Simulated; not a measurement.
**TiF+ (triplet): PBE, BLYP, r2SCAN, B97M-V, PBE0, B3LYP, wB97M-V, B2PLYP over vertical gaps between states, def2-QZVPP**

How well do these functionals follow the top wave-function level for TiF+ (triplet) over vertical gaps between states?

Program: an electronic-structure code, Gaussian basis. Level of theory: def2-QZVPP, all electrons in the functionals, frozen cores in the correlation of double hybrids and RPA. These are calculated values, not measurements.

The runs, in order: PBE, BLYP, r2SCAN, B97M-V, PBE0, B3LYP, wB97M-V, B2PLYP, at charge 1, triplet; charge 1, singlet; charge 1, quintet.

2 further runs of the same task are left out: 2 set aside as unsound or not needed.

## (1) The system

The geometry is a PBE0/def2-TZVP stationary point (not a proven minimum).

2 atoms, charge 1, spin multiplicity 3.

Atoms are counted from 1 here; the program's logs count them from 0.

Bond lengths: Ti1–F2 1.739 Å.

No dispersion term is added; B97M-V, wB97M-V hold VV10 nonlocal correlation. B3LYP takes the VWN-RPA correlation.

The geometry shown and the zero of energy belong to the point charge 1, triplet. The yardstick, UCCSD(T), and other wave-function levels (R restricted, U unrestricted, valence and pair active spaces) come from earlier runs.

## (2) PBE, charge 1, triplet

File in.yaml:

```yaml
crystal:
  periodic: [false, false, false]
  atoms:
    - {symbol: Ti, position_ang: [0.000000, 0.000000, 0.000000]}
    - {symbol: F, position_ang: [0.000000, 0.000000, 1.738600]}
basis:
  gaussian: {orbitals: "def2-QZVPP.json"}
total_charge: 1
magnetization: {spin_polarized: true, initial_magnetization: 2}
hamiltonian: {xc: {name: PBE}}
output: {orbitals: {seedname: orbitals}}
```

Run with:

```bash
dft run in.yaml --threads 2 --pin off --events-out ev --progress --plain --max-ram 24576MiB --backend cuda --devices 0, --max-vram 18GiB
```

The log of the run:

```text
Functional definition: PBE
  name "PBE"
  cite "Perdew, Burke & Ernzerhof, Phys. Rev. Lett. 77, 3865 (1996) doi:10.1103/PhysRevLett.77.3865"
  parent pbe
  parameter kappa = 0.804
  parameter beta = 0.06672455060314922
  exchange = pbe_x(kappa = kappa, mu = beta*pi^2/3)
  correlation = pbe_c(beta = beta)
655 factors; their error is unknown
mean field evaluation 1: about -25796.1765 eV, gradient 8.6e1 eV
mean field evaluation 2: about -25446.6933 eV, gradient 1.9e2 eV
mean field evaluation 4: about -25814.3380 eV, gradient 3.1e1 eV
mean field evaluation 8: about -25817.7706 eV, gradient 6.9e-1 eV
mean field evaluation 16: about -25817.7780 eV, gradient 1.0e-2 eV
mean field evaluation 32: about -25817.8473 eV, gradient 6.8e-5 eV
mean field evaluation 64: about -25817.7780 eV, gradient 4.5e-3 eV
mean field evaluation 96: about -25817.5678 eV, gradient 6.7e-2 eV
mean field evaluation 128: about -25817.5987 eV, gradient 6.7e-2 eV
mean field evaluation 160: about -25817.6241 eV, gradient 7.5e-1 eV
mean field evaluation 192: about -25817.8062 eV, gradient 9.1e-1 eV
mean field -25817.84726826 eV, -948.7883871430 hartree, gradient 3.6e-6 eV, S^2 2.004336; 10 other end points of the search recorded, 0 dependent functions left out
reference -25817.84730667 eV, -948.7883885547 hartree; 16, 14 occupied and 134, 136 virtual orbitals, 655 factors
Total energy: -25817.84730667 eV, -948.7883885547 hartree
```

Run time: 14 s. Hardware: 1 × H100 (card shared with other runs) with 2 threads of AMD EPYC 7R13, shared host; peak host memory 0.79 GiB.

From the report: ⟨S²⟩ of the determinant 2.004 (pure triplet: 2.00).

## (3) PBE, charge 1, singlet

Edit in.yaml of step 2 so:

```diff
@@ -8,3 +8,3 @@
 total_charge: 1
-magnetization: {spin_polarized: true, initial_magnetization: 2}
+magnetization: {spin_polarized: true, initial_magnetization: 0}
 hamiltonian: {xc: {name: PBE}}
```

Same command.

The log of the run, cut to the lines that bear on the results:

```text
Functional definition: PBE
  name "PBE"
  cite "Perdew, Burke & Ernzerhof, Phys. Rev. Lett. 77, 3865 (1996) doi:10.1103/PhysRevLett.77.3865"
  parent pbe
[...]
655 factors; their error is unknown
[...]
mean field -25817.50515993 eV, -948.7758148938 hartree, gradient 8.9e-6 eV, S^2 1.000776; 26 other end points of the search recorded, 0 dependent functions left out
reference -25817.50519723 eV, -948.7758162646 hartree; 15, 15 occupied and 135, 135 virtual orbitals, 655 factors
Total energy: -25817.50519723 eV, -948.7758162646 hartree
```

Run time: 1.8 min. Hardware: 1 × H100 (card shared with other runs) with 2 threads of AMD EPYC 7R13, shared host; peak host memory 0.8 GiB.

From the report: ⟨S²⟩ of the determinant 1.001 (pure singlet: 0.00). The determinant is far from a pure spin state, so its energy mixes those of several spin states (harmless only where they are near-degenerate, as at dissociation).

From charge 1, triplet: +7.9 kcal/mol.

## (4) PBE, charge 1, quintet

Edit in.yaml of step 3 so:

```diff
@@ -8,3 +8,3 @@
 total_charge: 1
-magnetization: {spin_polarized: true, initial_magnetization: 0}
+magnetization: {spin_polarized: true, initial_magnetization: 4}
 hamiltonian: {xc: {name: PBE}}
```

Launched as before.

The log of the run, cut to the lines that bear on the results:

```text
Functional definition: PBE
  name "PBE"
  cite "Perdew, Burke & Ernzerhof, Phys. Rev. Lett. 77, 3865 (1996) doi:10.1103/PhysRevLett.77.3865"
  parent pbe
[...]
655 factors; their error is unknown
[...]
mean field -25810.67585464 eV, -948.5248425534 hartree, gradient 3.9e-6 eV, S^2 6.001609; 25 other end points of the search recorded, 0 dependent functions left out
reference -25810.67590099 eV, -948.5248442568 hartree; 17, 13 occupied and 133, 137 virtual orbitals, 655 factors
Total energy: -25810.67590099 eV, -948.5248442568 hartree
```

Wall time 44 s (1 × H100 (card shared with other runs) with 2 threads of AMD EPYC 7R13, shared host); peak host memory 0.79 GiB.

From the report: ⟨S²⟩ of the determinant 6.002 (pure quintet: 6.00).

From charge 1, triplet: +165.4 kcal/mol.

## (5) BLYP, charge 1, triplet

Edit in.yaml of step 4 so:

```diff
@@ -8,4 +8,3 @@
 total_charge: 1
-magnetization: {spin_polarized: true, initial_magnetization: 4}
-hamiltonian: {xc: {name: PBE}}
-output: {orbitals: {seedname: orbitals}}
+magnetization: {spin_polarized: true, initial_magnetization: 2}
+hamiltonian: {xc: {name: BLYP}}
```

Same command.

The log of the run, cut to the lines that bear on the results:

```text
Functional definition: BLYP
  name "BLYP"
  cite "Becke, Phys. Rev. A 38, 3098 (1988) doi:10.1103/PhysRevA.38.3098"
  cite "Lee, Yang & Parr, Phys. Rev. B 37, 785 (1988) doi:10.1103/PhysRevB.37.785"
[...]
655 factors; their error is unknown
[...]
mean field -25827.23428288 eV, -949.1333535677 hartree, gradient 2.6e-6 eV, S^2 2.003105; 14 other end points of the search recorded, 0 dependent functions left out
reference -25827.23453788 eV, -949.1333629388 hartree; 16, 14 occupied and 134, 136 virtual orbitals, 655 factors
Total energy: -25827.23453788 eV, -949.1333629388 hartree
```

Wall time 24 s (1 × H100 (card shared with other runs) with 2 threads of AMD EPYC 7R13, shared host); peak host memory 0.79 GiB.

From the report: ⟨S²⟩ of the determinant 2.003 (pure triplet: 2.00).

## (6) BLYP, charge 1, singlet

Edit in.yaml of step 5 so:

```diff
@@ -8,3 +8,3 @@
 total_charge: 1
-magnetization: {spin_polarized: true, initial_magnetization: 2}
+magnetization: {spin_polarized: true, initial_magnetization: 0}
 hamiltonian: {xc: {name: BLYP}}
```

Launched as before.

The log of the run, cut to the lines that bear on the results:

```text
Functional definition: BLYP
  name "BLYP"
  cite "Becke, Phys. Rev. A 38, 3098 (1988) doi:10.1103/PhysRevA.38.3098"
  cite "Lee, Yang & Parr, Phys. Rev. B 37, 785 (1988) doi:10.1103/PhysRevB.37.785"
[...]
655 factors; their error is unknown
[...]
mean field -25826.95322307 eV, -949.1230248101 hartree, gradient 2.6e-6 eV, S^2 1.000791; 23 other end points of the search recorded, 0 dependent functions left out
reference -25826.95347695 eV, -949.1230341402 hartree; 15, 15 occupied and 135, 135 virtual orbitals, 655 factors
Total energy: -25826.95347695 eV, -949.1230341402 hartree
```

Wall time 94 s (1 × H100 (card shared with other runs) with 2 threads of AMD EPYC 7R13, shared host); peak host memory 0.78 GiB.

From the report: ⟨S²⟩ of the determinant 1.001 (pure singlet: 0.00). The determinant is far from a pure spin state, so its energy mixes those of several spin states (harmless only where they are near-degenerate, as at dissociation).

From charge 1, triplet: +6.5 kcal/mol.

## (7) BLYP, charge 1, quintet

Edit in.yaml of step 6 so:

```diff
@@ -8,3 +8,3 @@
 total_charge: 1
-magnetization: {spin_polarized: true, initial_magnetization: 0}
+magnetization: {spin_polarized: true, initial_magnetization: 4}
 hamiltonian: {xc: {name: BLYP}}
```

Launched as before.

The log of the run, cut to the lines that bear on the results:

```text
Functional definition: BLYP
  name "BLYP"
  cite "Becke, Phys. Rev. A 38, 3098 (1988) doi:10.1103/PhysRevA.38.3098"
  cite "Lee, Yang & Parr, Phys. Rev. B 37, 785 (1988) doi:10.1103/PhysRevB.37.785"
[...]
655 factors; their error is unknown
[...]
mean field -25820.04214829 eV, -948.8690474965 hartree, gradient 7.2e-6 eV, S^2 6.001620; 21 other end points of the search recorded, 0 dependent functions left out
reference -25820.04240900 eV, -948.8690570774 hartree; 17, 13 occupied and 133, 137 virtual orbitals, 655 factors
Total energy: -25820.04240900 eV, -948.8690570774 hartree
```

It took 24 s on 1 × H100 (card shared with other runs) with 2 threads of AMD EPYC 7R13, shared host; peak host memory 0.79 GiB.

From the report: ⟨S²⟩ of the determinant 6.002 (pure quintet: 6.00).

From charge 1, triplet: +165.9 kcal/mol.

## (8) r2SCAN, charge 1, triplet

Edit in.yaml of step 7 so:

```diff
@@ -8,3 +8,3 @@
 total_charge: 1
-magnetization: {spin_polarized: true, initial_magnetization: 4}
-hamiltonian: {xc: {name: BLYP}}
+magnetization: {spin_polarized: true, initial_magnetization: 2}
+hamiltonian: {xc: {name: r2SCAN}}
```

The command is unchanged.

The log of the run, cut to the lines that bear on the results:

```text
Functional definition: r2SCAN
  name "r2SCAN"
  cite "Furness, Kaplan, Ning, Perdew & Sun, J. Phys. Chem. Lett. 11, 8208 (2020) doi:10.1021/acs.jpclett.0c02405"
  cite "Furness, Kaplan, Ning, Perdew & Sun, J. Phys. Chem. Lett. 11, 9248 (2020) doi:10.1021/acs.jpclett.0c03077"
  parent r2scan
[...]
655 factors; their error is unknown
[...]
mean field -25824.58782551 eV, -949.0360980532 hartree, gradient 1.7e-6 eV, S^2 2.005250; 15 other end points of the search recorded, 0 dependent functions left out
reference -25824.58783773 eV, -949.0360985021 hartree; 16, 14 occupied and 134, 136 virtual orbitals, 655 factors
Total energy: -25824.58783773 eV, -949.0360985021 hartree
```

Wall time 40 s (1 × H100 (card shared with other runs) with 2 threads of AMD EPYC 7R13, shared host); peak host memory 0.83 GiB.

From the report: ⟨S²⟩ of the determinant 2.005 (pure triplet: 2.00).

## (9) r2SCAN, charge 1, singlet

Edit in.yaml of step 8 so:

```diff
@@ -8,3 +8,3 @@
 total_charge: 1
-magnetization: {spin_polarized: true, initial_magnetization: 2}
+magnetization: {spin_polarized: true, initial_magnetization: 0}
 hamiltonian: {xc: {name: r2SCAN}}
```

The command is unchanged.

The log of the run, cut to the lines that bear on the results:

```text
Functional definition: r2SCAN
  name "r2SCAN"
  cite "Furness, Kaplan, Ning, Perdew & Sun, J. Phys. Chem. Lett. 11, 8208 (2020) doi:10.1021/acs.jpclett.0c02405"
  cite "Furness, Kaplan, Ning, Perdew & Sun, J. Phys. Chem. Lett. 11, 9248 (2020) doi:10.1021/acs.jpclett.0c03077"
  parent r2scan
[...]
655 factors; their error is unknown
[...]
mean field -25824.21069310 eV, -949.0222386928 hartree, gradient 1.9e-6 eV, S^2 1.001990; 23 other end points of the search recorded, 0 dependent functions left out
reference -25824.21070439 eV, -949.0222391075 hartree; 15, 15 occupied and 135, 135 virtual orbitals, 655 factors
Total energy: -25824.21070439 eV, -949.0222391075 hartree
```

It took 1.7 min on 1 × H100 (card shared with other runs) with 2 threads of AMD EPYC 7R13, shared host; peak host memory 0.82 GiB.

From the report: ⟨S²⟩ of the determinant 1.002 (pure singlet: 0.00). The determinant is far from a pure spin state, so its energy mixes those of several spin states (harmless only where they are near-degenerate, as at dissociation).

From charge 1, triplet: +8.7 kcal/mol.

## (10) r2SCAN, charge 1, quintet

Edit in.yaml of step 9 so:

```diff
@@ -8,3 +8,3 @@
 total_charge: 1
-magnetization: {spin_polarized: true, initial_magnetization: 0}
+magnetization: {spin_polarized: true, initial_magnetization: 4}
 hamiltonian: {xc: {name: r2SCAN}}
```

The command is unchanged.

The log of the run, cut to the lines that bear on the results:

```text
Functional definition: r2SCAN
  name "r2SCAN"
  cite "Furness, Kaplan, Ning, Perdew & Sun, J. Phys. Chem. Lett. 11, 8208 (2020) doi:10.1021/acs.jpclett.0c02405"
  cite "Furness, Kaplan, Ning, Perdew & Sun, J. Phys. Chem. Lett. 11, 9248 (2020) doi:10.1021/acs.jpclett.0c03077"
  parent r2scan
[...]
655 factors; their error is unknown
[...]
mean field -25817.81803968 eV, -948.7873130125 hartree, gradient 2.4e-6 eV, S^2 6.003488; 15 other end points of the search recorded, 0 dependent functions left out
reference -25817.81805612 eV, -948.7873136167 hartree; 17, 13 occupied and 133, 137 virtual orbitals, 655 factors
Total energy: -25817.81805612 eV, -948.7873136167 hartree
```

It took 60 s on 1 × H100 (card shared with other runs) with 2 threads of AMD EPYC 7R13, shared host; peak host memory 0.83 GiB.

From the report: ⟨S²⟩ of the determinant 6.003 (pure quintet: 6.00).

From charge 1, triplet: +156.1 kcal/mol.

## (11) B97M-V, charge 1, triplet

Edit in.yaml of step 10 so:

```diff
@@ -8,3 +8,3 @@
 total_charge: 1
-magnetization: {spin_polarized: true, initial_magnetization: 4}
-hamiltonian: {xc: {name: r2SCAN}}
+magnetization: {spin_polarized: true, initial_magnetization: 2}
+hamiltonian: {xc: {name: B97M-V}}
```

The command is unchanged.

The log of the run, cut to the lines that bear on the results:

```text
Functional definition: B97M-V
  name "B97M-V"
  cite "Mardirossian & Head-Gordon, J. Chem. Phys. 142, 074111 (2015) doi:10.1063/1.4907719"
  cite "Becke, J. Chem. Phys. 107, 8554 (1997) doi:10.1063/1.475007"
  cite "Vydrov & Van Voorhis, J. Chem. Phys. 133, 244103 (2010) doi:10.1063/1.3521275"
  # Of w^i u^j: cxij and so on, Table III.
[...]
  gx(w, u) = cx00 + cx01*u + cx02*u^2 + (cx10 + cx11*u)*w
  gss(w, u) = css00 + css02*u^2 + css10*w + (css32*w^3 + css42*w^4)*u^2
  gos(w, u) = cos00 + cos01*u + cos03*u^3 + cos10*w + cos32*w^3*u^2
[...]
      + integral(e_c_pw_mod_opposite_spin*gos(b97_w_opposite, b97_u_opposite)) + vv10(b, c)
655 factors; their error is unknown
[...]
mean field -25819.65416158 eV, -948.8547892477 hartree, gradient 1.2e-5 eV, S^2 2.005380; 11 other end points of the search recorded, 0 dependent functions left out
reference -25819.65421289 eV, -948.8547911336 hartree; 16, 14 occupied and 134, 136 virtual orbitals, 655 factors
Total energy: -25819.65421289 eV, -948.8547911336 hartree
```

It took 30 s on 1 × H100 (card shared with other runs) with 2 threads of AMD EPYC 7R13, shared host; peak host memory 0.91 GiB.

From the report: ⟨S²⟩ of the determinant 2.005 (pure triplet: 2.00).

## (12) B97M-V, charge 1, singlet

Edit in.yaml of step 11 so:

```diff
@@ -8,3 +8,3 @@
 total_charge: 1
-magnetization: {spin_polarized: true, initial_magnetization: 2}
+magnetization: {spin_polarized: true, initial_magnetization: 0}
 hamiltonian: {xc: {name: B97M-V}}
```

Same command.

The log of the run, cut to the lines that bear on the results:

```text
Functional definition: B97M-V
  name "B97M-V"
  cite "Mardirossian & Head-Gordon, J. Chem. Phys. 142, 074111 (2015) doi:10.1063/1.4907719"
  cite "Becke, J. Chem. Phys. 107, 8554 (1997) doi:10.1063/1.475007"
  cite "Vydrov & Van Voorhis, J. Chem. Phys. 133, 244103 (2010) doi:10.1063/1.3521275"
  # Of w^i u^j: cxij and so on, Table III.
[...]
  gx(w, u) = cx00 + cx01*u + cx02*u^2 + (cx10 + cx11*u)*w
  gss(w, u) = css00 + css02*u^2 + css10*w + (css32*w^3 + css42*w^4)*u^2
  gos(w, u) = cos00 + cos01*u + cos03*u^3 + cos10*w + cos32*w^3*u^2
[...]
      + integral(e_c_pw_mod_opposite_spin*gos(b97_w_opposite, b97_u_opposite)) + vv10(b, c)
655 factors; their error is unknown
[...]
mean field -25819.18513334 eV, -948.8375527781 hartree, gradient 7.9e-6 eV, S^2 1.001840; 31 other end points of the search recorded, 0 dependent functions left out
reference -25819.18518251 eV, -948.8375545851 hartree; 15, 15 occupied and 135, 135 virtual orbitals, 655 factors
Total energy: -25819.18518251 eV, -948.8375545851 hartree
```

Wall time 1.8 min (1 × H100 (card shared with other runs) with 2 threads of AMD EPYC 7R13, shared host); peak host memory 0.88 GiB.

From the report: ⟨S²⟩ of the determinant 1.002 (pure singlet: 0.00). The determinant is far from a pure spin state, so its energy mixes those of several spin states (harmless only where they are near-degenerate, as at dissociation).

From charge 1, triplet: +10.8 kcal/mol.

## (13) B97M-V, charge 1, quintet

Edit in.yaml of step 12 so:

```diff
@@ -8,3 +8,3 @@
 total_charge: 1
-magnetization: {spin_polarized: true, initial_magnetization: 0}
+magnetization: {spin_polarized: true, initial_magnetization: 4}
 hamiltonian: {xc: {name: B97M-V}}
```

The command is unchanged.

The log of the run, cut to the lines that bear on the results:

```text
Functional definition: B97M-V
  name "B97M-V"
  cite "Mardirossian & Head-Gordon, J. Chem. Phys. 142, 074111 (2015) doi:10.1063/1.4907719"
  cite "Becke, J. Chem. Phys. 107, 8554 (1997) doi:10.1063/1.475007"
  cite "Vydrov & Van Voorhis, J. Chem. Phys. 133, 244103 (2010) doi:10.1063/1.3521275"
  # Of w^i u^j: cxij and so on, Table III.
[...]
  gx(w, u) = cx00 + cx01*u + cx02*u^2 + (cx10 + cx11*u)*w
  gss(w, u) = css00 + css02*u^2 + css10*w + (css32*w^3 + css42*w^4)*u^2
  gos(w, u) = cos00 + cos01*u + cos03*u^3 + cos10*w + cos32*w^3*u^2
[...]
      + integral(e_c_pw_mod_opposite_spin*gos(b97_w_opposite, b97_u_opposite)) + vv10(b, c)
655 factors; their error is unknown
[...]
mean field -25812.94530916 eV, -948.6082434690 hartree, gradient 2.3e-6 eV, S^2 6.003117; 25 other end points of the search recorded, 0 dependent functions left out
reference -25812.94537130 eV, -948.6082457525 hartree; 17, 13 occupied and 133, 137 virtual orbitals, 655 factors
Total energy: -25812.94537130 eV, -948.6082457525 hartree
```

Wall time 3.5 min (1 × H100 (card shared with other runs) with 2 threads of AMD EPYC 7R13, shared host); peak host memory 0.89 GiB.

From the report: ⟨S²⟩ of the determinant 6.003 (pure quintet: 6.00).

From charge 1, triplet: +154.7 kcal/mol.

## (14) PBE0, charge 1, triplet

Edit in.yaml of step 13 so:

```diff
@@ -8,3 +8,4 @@
 total_charge: 1
-magnetization: {spin_polarized: true, initial_magnetization: 4}
-hamiltonian: {xc: {name: B97M-V}}
+magnetization: {spin_polarized: true, initial_magnetization: 2}
+hamiltonian: {xc: {name: PBE0}}
+output: {orbitals: {seedname: orbitals}}
```

Same command.

The log of the run, cut to the lines that bear on the results:

```text
Functional definition: PBE0
  name "PBE0"
  cite "Adamo & Barone, J. Chem. Phys. 110, 6158 (1999) doi:10.1063/1.478522"
  cite "Perdew, Burke & Ernzerhof, Phys. Rev. Lett. 77, 3865 (1996) doi:10.1103/PhysRevLett.77.3865"
  parent pbe
[...]
734 factors; their error is unknown
[...]
mean field -25818.56610652 eV, -948.8148039620 hartree, gradient 7.7e-6 eV, S^2 2.003514; 8 other end points of the search recorded, 0 dependent functions left out
reference -25818.56613193 eV, -948.8148048959 hartree; 16, 14 occupied and 134, 136 virtual orbitals, 734 factors
Total energy: -25818.56613193 eV, -948.8148048959 hartree
```

Run time: 6 s. Hardware: 1 × H100 (card shared with other runs) with 2 threads of AMD EPYC 7R13, shared host; peak host memory 0.8 GiB.

From the report: ⟨S²⟩ of the determinant 2.004 (pure triplet: 2.00).

## (15) PBE0, charge 1, singlet

Edit in.yaml of step 14 so:

```diff
@@ -8,3 +8,3 @@
 total_charge: 1
-magnetization: {spin_polarized: true, initial_magnetization: 2}
+magnetization: {spin_polarized: true, initial_magnetization: 0}
 hamiltonian: {xc: {name: PBE0}}
```

Launched as before.

The log of the run, cut to the lines that bear on the results:

```text
Functional definition: PBE0
  name "PBE0"
  cite "Adamo & Barone, J. Chem. Phys. 110, 6158 (1999) doi:10.1063/1.478522"
  cite "Perdew, Burke & Ernzerhof, Phys. Rev. Lett. 77, 3865 (1996) doi:10.1103/PhysRevLett.77.3865"
  parent pbe
[...]
734 factors; their error is unknown
[...]
mean field -25818.17765337 eV, -948.8005285719 hartree, gradient 7.9e-6 eV, S^2 1.001428; 13 other end points of the search recorded, 0 dependent functions left out
reference -25818.17767727 eV, -948.8005294502 hartree; 15, 15 occupied and 135, 135 virtual orbitals, 734 factors
Total energy: -25818.17767727 eV, -948.8005294502 hartree
```

Run time: 23 s. Hardware: 1 × H100 (card shared with other runs) with 2 threads of AMD EPYC 7R13, shared host; peak host memory 0.8 GiB.

From the report: ⟨S²⟩ of the determinant 1.001 (pure singlet: 0.00). The determinant is far from a pure spin state, so its energy mixes those of several spin states (harmless only where they are near-degenerate, as at dissociation).

From charge 1, triplet: +9.0 kcal/mol.

## (16) PBE0, charge 1, quintet

Edit in.yaml of step 15 so:

```diff
@@ -8,3 +8,3 @@
 total_charge: 1
-magnetization: {spin_polarized: true, initial_magnetization: 0}
+magnetization: {spin_polarized: true, initial_magnetization: 4}
 hamiltonian: {xc: {name: PBE0}}
```

Launched as before.

The log of the run, cut to the lines that bear on the results:

```text
Functional definition: PBE0
  name "PBE0"
  cite "Adamo & Barone, J. Chem. Phys. 110, 6158 (1999) doi:10.1063/1.478522"
  cite "Perdew, Burke & Ernzerhof, Phys. Rev. Lett. 77, 3865 (1996) doi:10.1103/PhysRevLett.77.3865"
  parent pbe
[...]
734 factors; their error is unknown
[...]
mean field -25811.79167986 eV, -948.5658483740 hartree, gradient 8.5e-6 eV, S^2 6.002352; 9 other end points of the search recorded, 0 dependent functions left out
reference -25811.79171409 eV, -948.5658496321 hartree; 17, 13 occupied and 133, 137 virtual orbitals, 734 factors
Total energy: -25811.79171409 eV, -948.5658496321 hartree
```

Run time: 52 s. Hardware: 1 × H100 (card shared with other runs) with 2 threads of AMD EPYC 7R13, shared host; peak host memory 0.79 GiB.

From the report: ⟨S²⟩ of the determinant 6.002 (pure quintet: 6.00).

From charge 1, triplet: +156.2 kcal/mol.

(Part 1 of 2 ends here.)
